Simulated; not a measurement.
# Pd3PtSe8: a closer look at a trial structure, part 2 of 3

Aim: for this structure of Pd3PtSe8, see whether it has a gap, which orbitals make up the states near it and how charge is shared, tighten the relaxation and test it by its phonons.

DFT PBE, scalar-relativistic, plane waves, PAW. The steps go on from the part before.

## (3) Relaxing to 0.001 eV/Å, on the response runs' mesh and smearing

Contents of input.yaml:

```yaml
crystal:
  lattice:
    - [3.7982310895, 0.0, 0.0]
    - [-1.8991155448, 3.2893646129, 0.0]
    - [0.0, 0.0, 20.0939756241]
  atoms:
    - { symbol: Pd, position: [0.0, 0.0, 0.7458611771] }
    - { symbol: Pd, position: [0.0, 0.0, 0.2541388229] }
    - { symbol: Pd, position: [0.0, 0.0, 0.5] }
    - { symbol: Pt, position: [0.0, 0.0, 0.0] }
    - { symbol: Se, position: [0.6666666667, 0.3333333333, 0.9358970006] }
    - { symbol: Se, position: [0.6666666667, 0.3333333333, 0.1903974818] }
    - { symbol: Se, position: [0.6666666667, 0.3333333333, 0.4356306909] }
    - { symbol: Se, position: [0.6666666667, 0.3333333333, 0.6814599378] }
    - { symbol: Se, position: [0.3333333333, 0.6666666667, 0.8096025182] }
    - { symbol: Se, position: [0.3333333333, 0.6666666667, 0.0641029994] }
    - { symbol: Se, position: [0.3333333333, 0.6666666667, 0.3185400622] }
    - { symbol: Se, position: [0.3333333333, 0.6666666667, 0.5643693091] }
basis:
  ecutwfc: 420
kpoints:
  mp_grid: { grid: [12, 12, 2] }
hamiltonian:
  xc: pbe
scf:
  occupations: { method: fermi_dirac, width: 0.15 }
output:
  forces: true
  stress: true
  eigenvalues: true
relax:
  adjacent_minimum: "off"
  f_tol: 0.001
  max_steps: 60
  cell: { stress_tol: 0.01 }
```

Run with:

```console
$ dft run input.yaml --threads 4 --pin off --max-ram 8192MiB --backend cpu --events-out ev --progress --plain --runs-dir out
```

What it wrote:

```text
Warning: RAYON_NUM_THREADS=4 ignored (pool sized by the plan → 4); use --threads N
band count auto-derived: 122 (N_el = 200.0; filled up to band 100; 120 by the electrons, moments and atoms)
[... 10 set-up lines as earlier in the session ...]
Crystal: 12 atoms, lattice volume = 251.049 Å³
Basis set: ecut = 420 eV, 4939 PW (Γ), exchange–correlation on 54×54×270 points (8 copies of the dense FFT grid, shifted against one another)
Bands: 122, of which v1, the nominal top of the filled ones, is band 100 counted from 1 (99 counted from 0)
[... 2 set-up lines as earlier in the session ...]
k-points: 38 of 288
[... 10 set-up lines as earlier in the session ...]
SCF iter   1: F=—  HF=-77198.023194 eV  |F-HF|=—  |Δ(HF+E_count)|=         —  Δρ=2.13e-3  dr2=2.20e-2  ethr=1.77e-3  ⟨swp⟩=5.0  Hψ=15964  notcnv=0  defer=75
preconditioner: auto → LDOS  [metal: Δε(μ)=0.057 eV  Ē_g=10.107 eV  σ=0.150 eV  W_gap=0.09  n_scr=82 (ndim 8)  ℏωp=22.0 eV  f_vac=0.037  D(μ)=4.51/eV (n_scr^D=10)  β→1.0]
SCF iter   2: F=—  HF=-77198.027999 eV  |F-HF|=—  |Δ(HF+E_count)|=   4.80e-3  Δρ=1.12e-3  dr2=6.46e-3  ethr=1.10e-5  ⟨swp⟩=2.0  Hψ=7035  notcnv=0  defer=119
SCF iter   3: F=—  HF=-77198.027284 eV  |F-HF|=—  |Δ(HF+E_count)|=   7.15e-4  Δρ=2.09e-4  dr2=2.04e-4  ethr=3.23e-6  ⟨swp⟩=2.0  Hψ=5523  notcnv=0  defer=119
SCF iter   4: F=—  HF=-77198.027302 eV  |F-HF|=—  |Δ(HF+E_count)|=   1.83e-5  Δρ=5.46e-5  dr2=8.53e-6  ethr=1.02e-7  ⟨swp⟩=2.0  Hψ=5939  notcnv=0  defer=119
SCF iter   5: F=—  HF=-77198.027440 eV  |F-HF|=—  |Δ(HF+E_count)|=   1.38e-4  Δρ=1.55e-5  dr2=7.63e-7  ethr=4.27e-9  ⟨swp⟩=2.0  Hψ=7715  notcnv=0  defer=119
SCF iter   6: F=-77198.027440 eV  HF=-77198.027440 eV  |F-HF|=6.53e-9  |Δ(HF+E_count)|=   2.69e-7  Δρ=3.46e-6  dr2=3.67e-8  ethr=5.00e-11  ⟨swp⟩=9.2  Hψ=20732  notcnv=0
SCF 1 converged in 6 iterations: F = -77198.027440 eV  dr2 = 3.67e-8
relax step   1: F+E_penalty+E_count = -77198.02743979 eV  Δ(F+E_penalty+E_count) = +0.000e0 eV  max|allowed force component| = 3.241e-2 eV/Å  Δτ_max = 0.0000 Å  P = +0.099 GPa  Ω = 251.049 Å³  (6 SCF iters, dr2 threshold 1.00e-7 eV, accepted)
Crystal: 12 atoms, lattice volume = 250.570 Å³
Basis set: ecut = 420 eV, 4915 PW (Γ), exchange–correlation on 54×54×270 points (8 copies of the dense FFT grid, shifted against one another)
Initial density: handed on by an earlier stage of this run
Initial wavefunctions: those handed on with the density
iter 1 solved again at ethr=8.04e-7 eV; its pass at ethr=3.10e-3 eV (dr2=1.61e-3 eV) is discarded
SCF iter   1: F=—  HF=-77198.027652 eV  |F-HF|=—  |Δ(HF+E_count)|=         —  Δρ=1.21e-3  dr2=1.45e-3  ethr=8.04e-7  ⟨swp⟩=2.0  Hψ=18126  notcnv=0
preconditioner: auto → LDOS  [metal: Δε(μ)=0.056 eV  Ē_g=10.107 eV  σ=0.150 eV  W_gap=0.09  n_scr=82 (ndim 8)  ℏωp=22.0 eV  f_vac=0.033  D(μ)=4.59/eV (n_scr^D=10)  β→1.0]
SCF iter   2: F=—  HF=-77198.027710 eV  |F-HF|=—  |Δ(HF+E_count)|=   5.84e-5  Δρ=4.00e-4  dr2=1.02e-3  ethr=7.23e-7  ⟨swp⟩=2.0  Hψ=7991  notcnv=0
SCF iter   3: F=—  HF=-77198.027522 eV  |F-HF|=—  |Δ(HF+E_count)|=   1.88e-4  Δρ=9.75e-5  dr2=2.93e-5  ethr=5.09e-7  ⟨swp⟩=2.0  Hψ=5972  notcnv=0
SCF iter   4: F=—  HF=-77198.027659 eV  |F-HF|=—  |Δ(HF+E_count)|=   1.37e-4  Δρ=2.19e-5  dr2=9.36e-7  ethr=1.46e-8  ⟨swp⟩=2.0  Hψ=7961  notcnv=0
SCF iter   5: F=—  HF=-77198.027659 eV  |F-HF|=—  |Δ(HF+E_count)|=   8.73e-8  Δρ=3.69e-6  dr2=9.21e-8  ethr=4.68e-10  ⟨swp⟩=2.1  Hψ=8100  notcnv=0
SCF iter   6: F=-77198.027659 eV  HF=-77198.027659 eV  |F-HF|=2.04e-9  |Δ(HF+E_count)|=  7.86e-10  Δρ=9.52e-7  dr2=3.27e-9  ethr=3.28e-11  ⟨swp⟩=3.4  Hψ=12727  notcnv=0
SCF 2 converged in 6 iterations: F = -77198.027659 eV  dr2 = 3.27e-9
relax step   2: F+E_penalty+E_count = -77198.02765934 eV  Δ(F+E_penalty+E_count) = -2.195e-4 eV  max|allowed force component| = 1.694e-2 eV/Å  Δτ_max = 0.0165 Å  P = -0.006 GPa  Ω = 250.570 Å³  energy of the carried Pulay correction = +8.251e-5 eV  (6 SCF iters, dr2 threshold 6.57e-8 eV, accepted)
Crystal: 12 atoms, lattice volume = 250.881 Å³
Basis set: ecut = 420 eV, 4927 PW (Γ), exchange–correlation on 54×54×270 points (8 copies of the dense FFT grid, shifted against one another)
iter 1 solved again at ethr=3.29e-7 eV; its pass at ethr=3.10e-3 eV (dr2=6.59e-4 eV) is discarded
SCF iter   1: F=—  HF=-77198.027721 eV  |F-HF|=—  |Δ(HF+E_count)|=         —  Δρ=9.46e-4  dr2=5.94e-4  ethr=3.29e-7  ⟨swp⟩=2.1  Hψ=15935  notcnv=0
preconditioner: auto → LDOS  [metal: Δε(μ)=0.062 eV  Ē_g=10.105 eV  σ=0.150 eV  W_gap=0.10  n_scr=82 (ndim 8)  ℏωp=22.0 eV  f_vac=0.034  D(μ)=4.57/eV (n_scr^D=10)  β→1.0]
SCF iter   2: F=—  HF=-77198.027787 eV  |F-HF|=—  |Δ(HF+E_count)|=   6.64e-5  Δρ=2.49e-4  dr2=3.80e-4  ethr=2.97e-7  ⟨swp⟩=2.1  Hψ=8009  notcnv=0
SCF iter   3: F=—  HF=-77198.027712 eV  |F-HF|=—  |Δ(HF+E_count)|=   7.55e-5  Δρ=8.05e-5  dr2=2.35e-5  ethr=1.90e-7  ⟨swp⟩=2.0  Hψ=7959  notcnv=0
SCF iter   4: F=—  HF=-77198.027694 eV  |F-HF|=—  |Δ(HF+E_count)|=   1.74e-5  Δρ=1.33e-5  dr2=3.35e-7  ethr=1.18e-8  ⟨swp⟩=2.0  Hψ=7947  notcnv=0
SCF iter   5: F=—  HF=-77198.027833 eV  |F-HF|=—  |Δ(HF+E_count)|=   1.38e-4  Δρ=2.83e-6  dr2=3.57e-8  ethr=1.68e-10  ⟨swp⟩=2.0  Hψ=8037  notcnv=0
SCF iter   6: F=-77198.027833 eV  HF=-77198.027833 eV  |F-HF|=1.22e-9  |Δ(HF+E_count)|=   3.11e-9  Δρ=5.66e-7  dr2=1.91e-9  ethr=8.97e-12  ⟨swp⟩=4.1  Hψ=14271  notcnv=0
SCF 3 converged in 6 iterations: F = -77198.027833 eV  dr2 = 1.91e-9
relax step   3: F+E_penalty+E_count = -77198.02783263 eV  Δ(F+E_penalty+E_count) = -1.733e-4 eV  max|allowed force component| = 2.854e-3 eV/Å  Δτ_max = 0.0098 Å  P = -0.016 GPa  Ω = 250.881 Å³  energy of the carried Pulay correction = +2.894e-5 eV  (6 SCF iters, dr2 threshold 1.79e-8 eV, accepted)
[... 9 lines left out ...]
relax step   4: F+E_penalty+E_count = -77198.02785369 eV  Δ(F+E_penalty+E_count) = -2.105e-5 eV  max|allowed force component| = 9.517e-4 eV/Å  Δτ_max = 0.0006 Å  P = +0.005 GPa  Ω = 250.794 Å³  energy of the carried Pulay correction = +4.404e-5 eV  (5 SCF iters, dr2 threshold 9.66e-10 eV, accepted)
Initial wavefunctions: pseudopotential atomic-orbital guess (no wavefunctions were taken with the density)
iter 1 solved again at ethr=1.33e-7 eV; its pass at ethr=3.10e-3 eV (dr2=2.65e-4 eV) is discarded
SCF iter   1: F=—  HF=-77198.027594 eV  |F-HF|=—  |Δ(HF+E_count)|=         —  Δρ=5.42e-5  dr2=1.54e-7  ethr=1.33e-7  ⟨swp⟩=3.0  Hψ=26470  notcnv=0
SCF iter   2: F=—  HF=-77198.027812 eV  |F-HF|=—  |Δ(HF+E_count)|=   2.18e-4  Δρ=1.13e-6  dr2=1.95e-9  ethr=7.71e-11  ⟨swp⟩=2.3  Hψ=8491  notcnv=0
SCF iter   3: F=—  HF=-77198.027812 eV  |F-HF|=—  |Δ(HF+E_count)|=  4.95e-10  Δρ=7.66e-7  dr2=1.49e-9  ethr=1.00e-12  ⟨swp⟩=2.0  Hψ=8449  notcnv=0
SCF iter   4: F=—  HF=-77198.027812 eV  |F-HF|=—  |Δ(HF+E_count)|=  5.24e-10  Δρ=3.09e-7  dr2=1.88e-10  ethr=1.00e-12  ⟨swp⟩=2.3  Hψ=6749  notcnv=0
SCF iter   5: F=—  HF=-77198.027812 eV  |F-HF|=—  |Δ(HF+E_count)|=  4.37e-11  Δρ=7.13e-8  dr2=1.38e-11  ethr=1.00e-12  ⟨swp⟩=1.0  Hψ=4636  notcnv=0
SCF iter   6: F=-77198.027812 eV  HF=-77198.027812 eV  |F-HF|=1.46e-11  |Δ(HF+E_count)|=  1.46e-11  Δρ=5.37e-9  dr2=7.91e-14  ethr=1.00e-12  ⟨swp⟩=5.9  Hψ=19151  notcnv=0
SCF 5 converged in 6 iterations: F = -77198.027812 eV  dr2 = 7.91e-14
relax step   5: F+E_penalty+E_count = -77198.02781188 eV  Δ(F+E_penalty+E_count) = +4.180e-5 eV  max|allowed force component| = 9.587e-4 eV/Å  Δτ_max = 0.0000 Å  P = +0.006 GPa  Ω = 250.794 Å³  stress off target by 8.31e-3 GPa  SCF on the basis re-selected at this cell (its energy is not comparable with the rows above)  (6 SCF iters)
basis re-selected at this cell: Δ(F+E_penalty+E_count) = +4.180e-5 eV, ΔP = +0.000 GPa vs the last step (what re-selecting the basis moved, of the pressure what is left beyond the Pulay correction that the steps carried, after the strain that the cell walked since its last selection, with what the two solves' SCF thresholds leave and, on support functions, any second-order correction that the steps lacked; it is no measure of the basis error at this ecutwfc). This SCF's stress stands 8.31e-3 GPa from its target on what of the cell is left free (relax.cell.stress_tol is 1.00e-2 GPa) and its largest allowed force component is 9.59e-4 eV/Å (relax.f_tol is 1.00e-3 eV/Å): within both
SCF converged after 6 iterations
Free energy (F): -77198.027812 eV
Harris-Foulkes:  -77198.027812 eV  (|F-HF|=1.46e-11)
Internal energy: -77197.685936 eV  (E = F + TS)
E sigma→0 (E₀):  -77197.856874 eV
Entropy (-TS):   -0.341876 eV (-28.490 meV/atom)
Fermi energy:    11.666036 eV
--- Per-component energies (eV) ---
  E_band       = -3927.390579
  E_kinetic    = 3112.994229
  E_local      = -28159.082014  (includes V_loc(G=0)·N_el)
  E_nonlocal   = -3908.516366
  E_hartree    = 13140.170862
  E_xc         = -1597.874658
  E_vxc        = -1718.723648  (∫ρ·V_xc dr)
  E_paw        = -35999.349644  (= ΣΔE_a)
  E_vpaw       = 465.599484  (= ΣTr[D̂ρ^β])
  E_aug_tail   = -0.003977  (compensation charges beyond the density's cutoff)
  E_ewald      = -23786.024369
  E_smearing   = -0.341876  (= −TS)
  E_closure    = -0.000000  (closes the sum)
  Σ components = -77198.027812   (vs F -77198.027812, Δ=0.00e0)
--- Forces (eV/Å), atoms counted from 1 ---
  atom   1  Pd     0.00000000     0.00000000     0.00038020
  atom   2  Pd    -0.00000000    -0.00000000    -0.00038020
  atom   3  Pd     0.00000000     0.00000000     0.00000000
  atom   4  Pt     0.00000000     0.00000000     0.00000000
  atom   5  Se     0.00000000     0.00000000     0.00028941
  atom   6  Se     0.00000000     0.00000000    -0.00053697
  atom   7  Se     0.00000000    -0.00000000    -0.00083483
  atom   8  Se     0.00000000     0.00000000    -0.00095874
  atom   9  Se    -0.00000000     0.00000000     0.00053697
  atom  10  Se    -0.00000000    -0.00000000    -0.00028941
  atom  11  Se    -0.00000000     0.00000000     0.00095874
  atom  12  Se    -0.00000000     0.00000000     0.00083483
  max |Σ_I F_I| component: 5.78e-19 eV/Å
--- Stress (GPa, compression-positive) ---
        0.008314       0.000000       0.000000
        0.000000       0.008314      -0.000000
        0.000000      -0.000000       0.000200
  P = ⅓ Tr σ = 0.0056 GPa (0.056 kbar)
--- Band table (eV; the first three rows and the last of 38) ---
  k-point 0: bands = ["-87.4107", "-73.6070", "-73.6070", "-73.5423", "-41.6549", "-41.6549", "-41.5556", "-39.3480", "-39.3480", "-39.3480", "-39.3480", "-39.2845", "-39.2845", "-39.2614", "-39.2614", "-39.2019", "-36.6526", "-36.6526", "-36.6510", "-36.6510", "-36.6472", "-36.6472", "-36.6447", "-36.6447", "-36.6432", "-36.6429", "-36.4879", "-36.4879", "-36.4811", "-36.4811", "-36.4810", "-36.4810", "-36.4583", "-36.4583", "-36.4583", "-36.4583", "-36.4565", "-36.4562", "-36.4520", "-36.4520", "-36.4492", "-36.4492", "-36.4324", "-36.4324", "-36.4308", "-36.4308", "-36.3850", "-36.3850", "-36.3832", "-36.3832", "-36.3832", "-36.3832", "-36.3746", "-36.3746", "-36.3746", "-36.3746", "-3.2350", "-2.9174", "-2.7336", "-2.2439", "-1.8205", "-1.1592", "-1.0100", "-0.5218", "5.4304", "5.8520", "5.8520", "6.1128", "6.3367", "6.4249", "6.4249", "6.4382", "6.4382", "6.5047", "6.5047", "7.2471", "8.1567", "8.1567", "8.3390", "8.3390", "8.3399", "8.3399", "8.3925", "8.3925", "9.2688", "9.4790", "9.5236", "9.5906", "10.4082", "10.5133", "10.5133", "10.7236", "10.7236", "10.8935", "10.8935", "11.1774", "11.1774", "11.4181", "11.4431", "12.6238", "12.7465", "12.7465", "13.1529", "13.1529", "13.3519", "13.3519", "13.7439", "13.7439", "15.7253", "16.1794", "16.2772", "16.3797", "17.1217", "17.3938", "17.6962", "18.5166", "18.7911", "18.7911", "19.1248", "19.1248", "19.3040", "19.3040"]
  k-point 1: bands = ["-87.4107", "-73.6070", "-73.6070", "-73.5423", "-41.6549", "-41.6549", "-41.5556", "-39.3480", "-39.3480", "-39.3480", "-39.3480", "-39.2845", "-39.2845", "-39.2614", "-39.2614", "-39.2019", "-36.6526", "-36.6526", "-36.6510", "-36.6510", "-36.6472", "-36.6472", "-36.6447", "-36.6447", "-36.6432", "-36.6429", "-36.4879", "-36.4879", "-36.4811", "-36.4811", "-36.4810", "-36.4810", "-36.4583", "-36.4583", "-36.4583", "-36.4583", "-36.4565", "-36.4562", "-36.4520", "-36.4520", "-36.4492", "-36.4492", "-36.4324", "-36.4324", "-36.4308", "-36.4308", "-36.3850", "-36.3850", "-36.3832", "-36.3832", "-36.3832", "-36.3832", "-36.3746", "-36.3746", "-36.3746", "-36.3746", "-3.2300", "-2.9603", "-2.6314", "-2.3789", "-1.5328", "-1.5250", "-0.7965", "-0.5869", "5.5319", "5.7944", "5.8520", "5.8520", "6.4242", "6.4242", "6.4391", "6.4391", "6.5046", "6.5046", "6.7532", "7.0200", "8.1567", "8.1567", "8.3382", "8.3382", "8.3408", "8.3408", "8.3925", "8.3925", "9.3810", "9.4058", "9.5261", "9.5922", "10.5308", "10.5308", "10.6231", "10.6687", "10.6687", "10.7718", "10.9651", "10.9651", "11.1400", "11.1400", "12.1281", "12.3392", "12.8034", "12.8034", "13.0221", "13.0221", "13.4648", "13.4648", "13.7079", "13.7079", "15.8099", "15.9329", "16.4458", "16.6901", "16.9499", "17.0054", "18.0698", "18.3878", "18.8104", "18.8104", "19.0671", "19.0671", "19.3681", "19.3681"]
  k-point 2: bands = ["-87.4107", "-73.6070", "-73.6070", "-73.5423", "-41.6554", "-41.6550", "-41.5556", "-39.3484", "-39.3484", "-39.3481", "-39.3481", "-39.2849", "-39.2846", "-39.2614", "-39.2614", "-39.2019", "-36.6526", "-36.6526", "-36.6512", "-36.6510", "-36.6471", "-36.6471", "-36.6448", "-36.6447", "-36.6431", "-36.6429", "-36.4878", "-36.4878", "-36.4811", "-36.4811", "-36.4810", "-36.4810", "-36.4583", "-36.4583", "-36.4583", "-36.4583", "-36.4565", "-36.4562", "-36.4520", "-36.4519", "-36.4494", "-36.4493", "-36.4324", "-36.4323", "-36.4309", "-36.4308", "-36.3850", "-36.3850", "-36.3832", "-36.3832", "-36.3832", "-36.3832", "-36.3746", "-36.3746", "-36.3746", "-36.3746", "-3.1660", "-2.8550", "-2.6747", "-2.1884", "-1.8012", "-1.1614", "-1.0076", "-0.5460", "5.5115", "5.7940", "5.8961", "6.0385", "6.2726", "6.4143", "6.4573", "6.4759", "6.5442", "6.5690", "6.6585", "7.2700", "8.0435", "8.0937", "8.2510", "8.2647", "8.2891", "8.2995", "8.3211", "8.3542", "9.3223", "9.4700", "9.5195", "9.5472", "9.7541", "10.2282", "10.4377", "10.5277", "10.6304", "10.7677", "10.9393", "11.1210", "11.1847", "11.7432", "11.7961", "12.1104", "12.6559", "12.7076", "12.9415", "13.0300", "13.1182", "13.3205", "13.4280", "13.6408", "16.1845", "16.5828", "16.6412", "16.7778", "17.4287", "17.5177", "17.8498", "18.2552", "18.8603", "18.9987", "19.1676", "19.2180", "19.2452", "19.4982"]
  k-point 37: bands = ["-87.4105", "-73.6067", "-73.6067", "-73.5420", "-41.6602", "-41.6602", "-41.5551", "-39.3521", "-39.3521", "-39.3521", "-39.3521", "-39.2886", "-39.2886", "-39.2614", "-39.2614", "-39.2019", "-36.6525", "-36.6520", "-36.6520", "-36.6509", "-36.6473", "-36.6458", "-36.6458", "-36.6449", "-36.6427", "-36.6427", "-36.4878", "-36.4878", "-36.4814", "-36.4814", "-36.4806", "-36.4806", "-36.4585", "-36.4585", "-36.4580", "-36.4580", "-36.4561", "-36.4561", "-36.4523", "-36.4504", "-36.4504", "-36.4497", "-36.4321", "-36.4318", "-36.4318", "-36.4307", "-36.3849", "-36.3849", "-36.3836", "-36.3836", "-36.3829", "-36.3829", "-36.3748", "-36.3748", "-36.3744", "-36.3744", "-1.5938", "-1.5938", "-1.2880", "-1.2880", "-1.2561", "-1.2561", "-1.2082", "-1.2082", "5.5504", "5.9762", "5.9762", "6.2252", "6.2252", "6.3188", "6.4278", "6.4278", "6.5534", "6.5534", "6.6898", "7.0237", "7.5632", "7.5632", "7.7559", "7.7559", "7.8246", "7.8246", "7.8958", "7.8958", "8.2908", "8.3577", "8.4751", "8.5694", "8.6134", "8.6545", "9.4424", "9.4627", "9.4627", "9.5261", "9.5261", "9.7263", "9.9530", "9.9530", "10.0130", "10.0130", "11.7998", "11.7998", "12.0363", "12.0363", "13.3481", "13.3481", "13.4100", "13.4100", "16.5465", "17.2374", "18.5536", "19.1002", "19.6072", "19.6072", "19.6163", "19.6615", "19.7407", "19.7962", "19.9353", "19.9353", "20.4902", "20.4902"]
--- Relaxed structure (4 steps of the walk, 4 accepted, 1 SCFs on fresh bases) ---
  F+E_penalty+E_count = -77198.02781188 eV   max|allowed force component| = 9.587e-4 eV/Å   (the final SCF, on the basis selected at the relaxed cell)
  cell:  # Å, volume = 250.7937 Å³
    - [3.7986553186047383, 2.8870683468760542e-11, 8.03978052046353e-33]
    - [-1.899327659327372, 3.2897320061181388, -4.2046693814298617e-32]
    - [4.253326087921871e-32, -2.5274572330151124e-31, 20.069019321004404]
  atoms:
    - { symbol: Pd, position: [1.1464888951028027e-33, 2.9222248019027154e-33, 0.7457778951380498] }
    - { symbol: Pd, position: [-1.1606898144563203e-33, -2.5034281487830344e-33, 0.2542221048619503] }
    - { symbol: Pd, position: [7.374972422134372e-34, 3.374769145849461e-35, 0.5] }
    - { symbol: Pt, position: [-2.5677859172402467e-34, 7.76603502409259e-35, -4.03971778890683e-21] }
    - { symbol: Se, position: [0.6666666666666665, 0.3333333333333333, 0.9357816385237531] }
    - { symbol: Se, position: [0.6666666666666665, 0.3333333333333333, 0.1903245200678531] }
    - { symbol: Se, position: [0.6666666666666665, 0.3333333333333333, 0.435378523571617] }
    - { symbol: Se, position: [0.6666666666666665, 0.3333333333333333, 0.6811027790441494] }
    - { symbol: Se, position: [0.33333333333333326, 0.6666666666666665, 0.809675479932147] }
    - { symbol: Se, position: [0.33333333333333326, 0.6666666666666665, 0.0642183614762468] }
    - { symbol: Se, position: [0.33333333333333326, 0.6666666666666665, 0.3188972209558506] }
    - { symbol: Se, position: [0.33333333333333326, 0.6666666666666665, 0.5646214764283831] }
```

It took 2.9 min on 4 threads of Intel Xeon at 2.50GHz (Skylake/Cascade Lake), shared host; peak memory 1.5 GiB.

Relaxation path:

```
step  E - E(step 1) (eV/cell)  largest force component (eV/Å)  pressure (GPa)  volume (Å³)
   1                   0.0000                          0.0324            0.10       251.05
   2                  -0.0002                          0.0169           -0.01       250.57
   3                  -0.0004                          0.0029           -0.02       250.88
   4                  -0.0004                          0.0010            0.01       250.79
   5                  -0.0004                          0.0010            0.01       250.79
```

Step 1 is the start. Step 5 repeats the geometry before it on a plane-wave basis chosen anew for that cell, so its energy need not be comparable with the rows above.

|  | before | after | change |
| --- | --- | --- | --- |
| a (Å) | 3.798 | 3.799 | 0.0 % |
| b (Å) | 3.798 | 3.799 | 0.0 % |
| c (Å) | 20.094 | 20.069 | -0.1 % |
| volume (Å³/atom) | 20.92 | 20.90 | -0.1 % |
| shortest distance (Å) | 2.540 | 2.541 | 0.0 % |
| space group (0.01 Å) | P-3m1 | P-3m1 | same |

The run keeps the 12 symmetry operations of the start, so it could not have lowered the symmetry.

[end of part 2 of 3]
